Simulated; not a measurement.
# C₁₉H₂₁N₃S₃Si₂: single points with varied inputs, part 2 of 2

Gaussian basis; the settings change from run to run.

## (4) B3LYP5/def2-SVPD

Set apart from the defaults: charge -1, multiplicity 2, restricted open-shell orbitals, atoms shaken by 0.08 Å, density fitting with def2-universal-jkfit, the search for lower states set to light.

Contents of in.yaml:

```yaml
crystal:
  periodic: [false, false, false]
  atoms:
    - {symbol: C, position_ang: [-8.776053, 0.029065, 2.445478]}
    - {symbol: Si, position_ang: [-8.643640, -0.827642, 0.703542]}
    - {symbol: C, position_ang: [-8.690002, -2.767719, 0.745524]}
    - {symbol: C, position_ang: [-10.031441, -0.077661, -0.448896]}
    - {symbol: C, position_ang: [-7.050644, -0.320885, 0.000735]}
    - {symbol: C, position_ang: [-6.014184, 0.059154, -0.581626]}
    - {symbol: C, position_ang: [-4.834491, 0.472823, -1.230912]}
    - {symbol: C, position_ang: [-4.611303, 1.175284, -2.322963]}
    - {symbol: N, position_ang: [-3.364087, 1.465511, -2.775168]}
    - {symbol: C, position_ang: [-2.514378, 0.842710, -1.951910]}
    - {symbol: C, position_ang: [-0.931113, 1.040391, -2.021298]}
    - {symbol: C, position_ang: [-0.557321, 1.689596, -3.170571]}
    - {symbol: N, position_ang: [0.946071, 1.765378, -2.997542]}
    - {symbol: C, position_ang: [1.424173, 1.071515, -1.832366]}
    - {symbol: C, position_ang: [2.750592, 1.040940, -1.759829]}
    - {symbol: C, position_ang: [3.803598, 1.529611, -2.480893]}
    - {symbol: N, position_ang: [5.055420, 1.286517, -1.919768]}
    - {symbol: C, position_ang: [5.084500, 0.591626, -0.808173]}
    - {symbol: C, position_ang: [6.119125, 0.102559, 0.017016]}
    - {symbol: C, position_ang: [6.970675, -0.024744, 0.626390]}
    - {symbol: Si, position_ang: [8.737473, -0.512045, 1.431012]}
    - {symbol: C, position_ang: [9.594470, 1.064514, 1.863831]}
    - {symbol: C, position_ang: [8.025829, -1.398364, 3.081206]}
    - {symbol: C, position_ang: [9.679937, -1.827377, 0.511953]}
    - {symbol: S, position_ang: [3.496385, 0.318161, -0.315826]}
    - {symbol: S, position_ang: [0.190994, 0.434070, -1.013061]}
    - {symbol: S, position_ang: [-3.215752, 0.005889, -0.589051]}
    - {symbol: H, position_ang: [-8.800751, 1.005927, 2.450745]}
    - {symbol: H, position_ang: [-7.829092, -0.306036, 3.010175]}
    - {symbol: H, position_ang: [-9.570267, -0.322289, 2.868636]}
    - {symbol: H, position_ang: [-8.581390, -3.066732, -0.158427]}
    - {symbol: H, position_ang: [-9.506264, -3.057155, 1.344891]}
    - {symbol: H, position_ang: [-7.925449, -2.925703, 1.490213]}
    - {symbol: H, position_ang: [-10.001826, 1.008602, -0.443480]}
    - {symbol: H, position_ang: [-9.995249, -0.636124, -1.391888]}
    - {symbol: H, position_ang: [-11.120268, -0.601330, 0.107933]}
    - {symbol: H, position_ang: [-5.444808, 1.467240, -3.082414]}
    - {symbol: H, position_ang: [-0.910627, 2.169083, -4.117155]}
    - {symbol: H, position_ang: [3.742213, 1.889581, -3.422451]}
    - {symbol: H, position_ang: [10.520202, 0.791021, 2.460862]}
    - {symbol: H, position_ang: [8.878124, 1.911313, 2.456124]}
    - {symbol: H, position_ang: [9.861903, 1.686307, 0.962087]}
    - {symbol: H, position_ang: [7.504953, -2.241024, 2.975073]}
    - {symbol: H, position_ang: [9.028842, -1.648757, 3.729792]}
    - {symbol: H, position_ang: [7.509201, -0.661383, 3.794459]}
    - {symbol: H, position_ang: [10.515815, -1.981488, 1.161135]}
    - {symbol: H, position_ang: [9.095417, -2.631761, 0.201625]}
    - {symbol: H, position_ang: [9.909992, -1.201611, -0.622627]}
basis:
  gaussian: {orbitals: def2-SVPD, fitting: {mean_field: def2-universal-jkfit}}
total_charge: -1
magnetization: {spin_polarized: false, initial_magnetization: 1}
hamiltonian: {xc: {name: B3LYP5}}
scf: {lower_state_search: light}
output: {forces: true}
```

Started as:

```sh
$ dft run in.yaml --threads 2 --pin off --events-out ev --progress --plain --max-ram 32768MiB --backend cuda --devices 0, --max-vram 18GiB
```

What it wrote, cut to the lines that bear on the results:

```text
Functional definition: B3LYP5
  name "B3LYP5"
  cite "Stephens, Devlin, Chabalowski & Frisch, J. Phys. Chem. 98, 11623 (1994) doi:10.1021/j100096a001"
  cite "Becke, Phys. Rev. A 38, 3098 (1988) doi:10.1103/PhysRevA.38.3098"
  cite "Lee, Yang & Parr, Phys. Rev. B 37, 785 (1988) doi:10.1103/PhysRevB.37.785"
  cite "Vosko, Wilk & Nusair, Can. J. Phys. 58, 1200 (1980) doi:10.1139/p80-159"
[...]
2674 factors; integrals over basis functions are off by at most 3.4e-1 eV
[...]
mean field -72714.47107423 eV, -2672.2075243393 hartree, gradient 1.8e-5 eV, S^2 0.750000; 6 other end points of the search recorded, 0 dependent functions left out
[...]
reference -72714.47184081 eV, -2672.2075525106 hartree; 117, 116 occupied and 620, 621 virtual orbitals, 2674 factors
Total energy: -72714.47184081 eV, -2672.2075525106 hartree
[...]
Atom 38 at     3.742213     1.889581    -3.422451 Å, force    -0.165561     1.589770    -3.068887 eV/Å
Atom 39 at    10.520202     0.791021     2.460862 Å, force    -0.733720     0.748747    -0.414863 eV/Å
Atom 40 at     8.878124     1.911313     2.456124 Å, force     1.792052    -2.673565    -1.131197 eV/Å
Atom 41 at     9.861903     1.686307     0.962087 Å, force     0.192338    -0.749888     0.510152 eV/Å
Atom 42 at     7.504953    -2.241024     2.975073 Å, force    -2.405386    -3.735634    -0.673439 eV/Å
Atom 43 at     9.028842    -1.648757     3.729792 Å, force    -2.050476     0.171605    -1.267514 eV/Å
Atom 44 at     7.509201    -0.661383     3.794459 Å, force     0.316913    -0.839776    -1.142374 eV/Å
Atom 45 at    10.515815    -1.981488     1.161135 Å, force     1.205567    -0.699991    -0.115917 eV/Å
Atom 46 at     9.095417    -2.631761     0.201625 Å, force    -0.993520    -1.869685    -0.137567 eV/Å
Atom 47 at     9.909992    -1.201611    -0.622627 Å, force     0.085909    -1.940088     3.241845 eV/Å
Dipole moment:     0.172295    -0.778309     1.097580 e Å
```

Run time: 19 s. Hardware: 1 × H100 (card shared with other runs) with 2 threads of AMD EPYC 7R13, shared host; peak host memory 1.8 GiB.

Largest force 30.195 eV/Å.

## (5) PBE0/def2-mTZVP

This run has atoms shaken by 0.08 Å, density fitting with def2-universal-jkfit, the search for lower states set to off.

Contents of in.yaml:

```yaml
crystal:
  periodic: [false, false, false]
  atoms:
    - {symbol: C, position_ang: [-8.599830, 0.080453, 2.431977]}
    - {symbol: Si, position_ang: [-8.564418, -0.924354, 0.675078]}
    - {symbol: C, position_ang: [-8.677576, -2.741447, 1.102856]}
    - {symbol: C, position_ang: [-10.216946, -0.180956, -0.505954]}
    - {symbol: C, position_ang: [-7.214070, -0.245701, 0.007108]}
    - {symbol: C, position_ang: [-5.861667, 0.100809, -0.613993]}
    - {symbol: C, position_ang: [-4.933025, 0.329574, -1.122635]}
    - {symbol: C, position_ang: [-4.610248, 1.093595, -2.401155]}
    - {symbol: N, position_ang: [-3.337303, 1.427472, -2.882167]}
    - {symbol: C, position_ang: [-2.609700, 1.109401, -2.044982]}
    - {symbol: C, position_ang: [-1.055212, 1.119803, -2.178260]}
    - {symbol: C, position_ang: [-0.356709, 1.660355, -3.031277]}
    - {symbol: N, position_ang: [0.986156, 1.730085, -2.949401]}
    - {symbol: C, position_ang: [1.538721, 1.116021, -1.939963]}
    - {symbol: C, position_ang: [2.781581, 1.031655, -1.657477]}
    - {symbol: C, position_ang: [3.862452, 1.401583, -2.423315]}
    - {symbol: N, position_ang: [5.043720, 1.170467, -1.981516]}
    - {symbol: C, position_ang: [5.031526, 0.491184, -0.619017]}
    - {symbol: C, position_ang: [6.325411, 0.287954, -0.127132]}
    - {symbol: C, position_ang: [7.111133, -0.065417, 0.501948]}
    - {symbol: Si, position_ang: [8.554512, -0.597914, 1.627434]}
    - {symbol: C, position_ang: [9.613815, 1.103294, 1.838030]}
    - {symbol: C, position_ang: [8.121770, -1.344860, 3.054114]}
    - {symbol: C, position_ang: [9.638267, -1.530948, 0.469488]}
    - {symbol: S, position_ang: [3.520552, 0.128782, -0.297315]}
    - {symbol: S, position_ang: [0.174111, 0.435551, -0.849084]}
    - {symbol: S, position_ang: [-3.272257, 0.130501, -0.421229]}
    - {symbol: H, position_ang: [-8.761854, 1.153647, 2.366768]}
    - {symbol: H, position_ang: [-8.040705, -0.092763, 2.971476]}
    - {symbol: H, position_ang: [-9.620807, -0.220432, 2.810818]}
    - {symbol: H, position_ang: [-8.605082, -3.143515, -0.021258]}
    - {symbol: H, position_ang: [-9.649098, -2.997676, 1.301219]}
    - {symbol: H, position_ang: [-7.875312, -2.996451, 1.419314]}
    - {symbol: H, position_ang: [-10.120482, 0.864067, -0.544186]}
    - {symbol: H, position_ang: [-9.904907, -0.506668, -1.311205]}
    - {symbol: H, position_ang: [-10.814457, -0.364070, 0.073100]}
    - {symbol: H, position_ang: [-5.269118, 1.369215, -3.071123]}
    - {symbol: H, position_ang: [-1.002224, 2.279765, -4.127545]}
    - {symbol: H, position_ang: [3.729937, 2.151882, -3.413793]}
    - {symbol: H, position_ang: [10.667452, 0.791202, 2.501612]}
    - {symbol: H, position_ang: [8.968914, 1.782483, 2.362718]}
    - {symbol: H, position_ang: [9.964124, 1.704548, 0.981154]}
    - {symbol: H, position_ang: [7.528387, -2.245404, 3.027271]}
    - {symbol: H, position_ang: [8.919442, -1.688229, 3.733723]}
    - {symbol: H, position_ang: [7.342386, -0.811447, 3.738467]}
    - {symbol: H, position_ang: [10.608559, -1.997777, 1.048464]}
    - {symbol: H, position_ang: [9.096138, -2.424361, 0.218253]}
    - {symbol: H, position_ang: [9.876869, -1.253027, -0.434775]}
basis:
  gaussian: {orbitals: def2-mTZVP, fitting: {mean_field: def2-universal-jkfit}}
hamiltonian: {xc: {name: PBE0}}
scf: {lower_state_search: off}
output: {forces: true}
```

Same command.

What it wrote, cut to the lines that bear on the results:

```text
Functional definition: PBE0
  name "PBE0"
  cite "Adamo & Barone, J. Chem. Phys. 110, 6158 (1999) doi:10.1063/1.478522"
  cite "Perdew, Burke & Ernzerhof, Phys. Rev. Lett. 77, 3865 (1996) doi:10.1103/PhysRevLett.77.3865"
  parent pbe
[...]
2674 factors; integrals over basis functions are off by at most 6.0e-1 eV
[...]
mean field -72710.78475893 eV, -2672.0720547508 hartree, gradient 3.7e-6 eV, S^2 0.000000; 0 other end points of the search recorded, 0 dependent functions left out
[...]
reference -72710.78485038 eV, -2672.0720581114 hartree; 116, 116 occupied and 475, 475 virtual orbitals, 2674 factors
Total energy: -72710.78485038 eV, -2672.0720581114 hartree
Atom 0 at    -8.599830     0.080453     2.431977 Å, force   -19.812288     4.675854   -17.433965 eV/Å
Atom 1 at    -8.564418    -0.924354     0.675078 Å, force    -5.008500     1.601618     3.055190 eV/Å
[...]
Atom 40 at     8.968914     1.782483     2.362718 Å, force     0.055125     0.532612     0.991114 eV/Å
Atom 41 at     9.964124     1.704548     0.981154 Å, force    -0.195187    -0.928272    -0.130939 eV/Å
Atom 42 at     7.528387    -2.245404     3.027271 Å, force    -0.128401    -0.812376    -1.025953 eV/Å
Atom 43 at     8.919442    -1.688229     3.733723 Å, force     0.126693     0.612947    -0.303446 eV/Å
Atom 44 at     7.342386    -0.811447     3.738467 Å, force     1.680990     0.006589    -1.103633 eV/Å
Atom 45 at    10.608559    -1.997777     1.048464 Å, force    -2.119235     1.371701    -1.450832 eV/Å
Atom 46 at     9.096138    -2.424361     0.218253 Å, force    -0.495834    -1.074193     0.093950 eV/Å
Atom 47 at     9.876869    -1.253027    -0.434775 Å, force     1.639507     2.654845    -4.583775 eV/Å
Dipole moment:     0.350985    -0.696329     0.704961 e Å
Checks for a lower state left out: stability, starts, cluster_reference, orbital_swaps, neighbouring_geometries, increment
```

Run time: 6 s. Hardware: 1 × H100 (card shared with other runs) with 2 threads of AMD EPYC 7R13, shared host.

Largest force 40.977 eV/Å, dipole 5.05 D.

## (6) The runs in one table

| level | charge | multiplicity | geometry | functions | energy (eV) | time |
| --- | --- | --- | --- | --- | --- | --- |
| B3LYP5/def2-SVP | 0 | 1 | relaxed, point charge | 503 | -72721.443 | 4.8 s |
| r2SCAN/def2-SVP | 0 | 1 | shaken | 503 | -72676.919 | 7.5 s |
| B3LYP5/def2-SVPD | -1 | 2 | shaken | 737 | -72714.472 | 19 s |
| PBE0/def2-mTZVP | 0 | 1 | shaken | 591 | -72710.785 | 6 s |

## (7) Results

This closing draws on all 2 parts.

```
quantity                   value
    runs                       4
quickest  B3LYP5/def2-SVP, 4.8 s
 slowest  B3LYP5/def2-SVPD, 19 s
```

What this shows: The runs differ in state or geometry as well as level, so their energies can't be set against each other. B3LYP5/def2-SVPD took 4 times as long as B3LYP5/def2-SVP. The jobs differ in tasks and options as well as level.
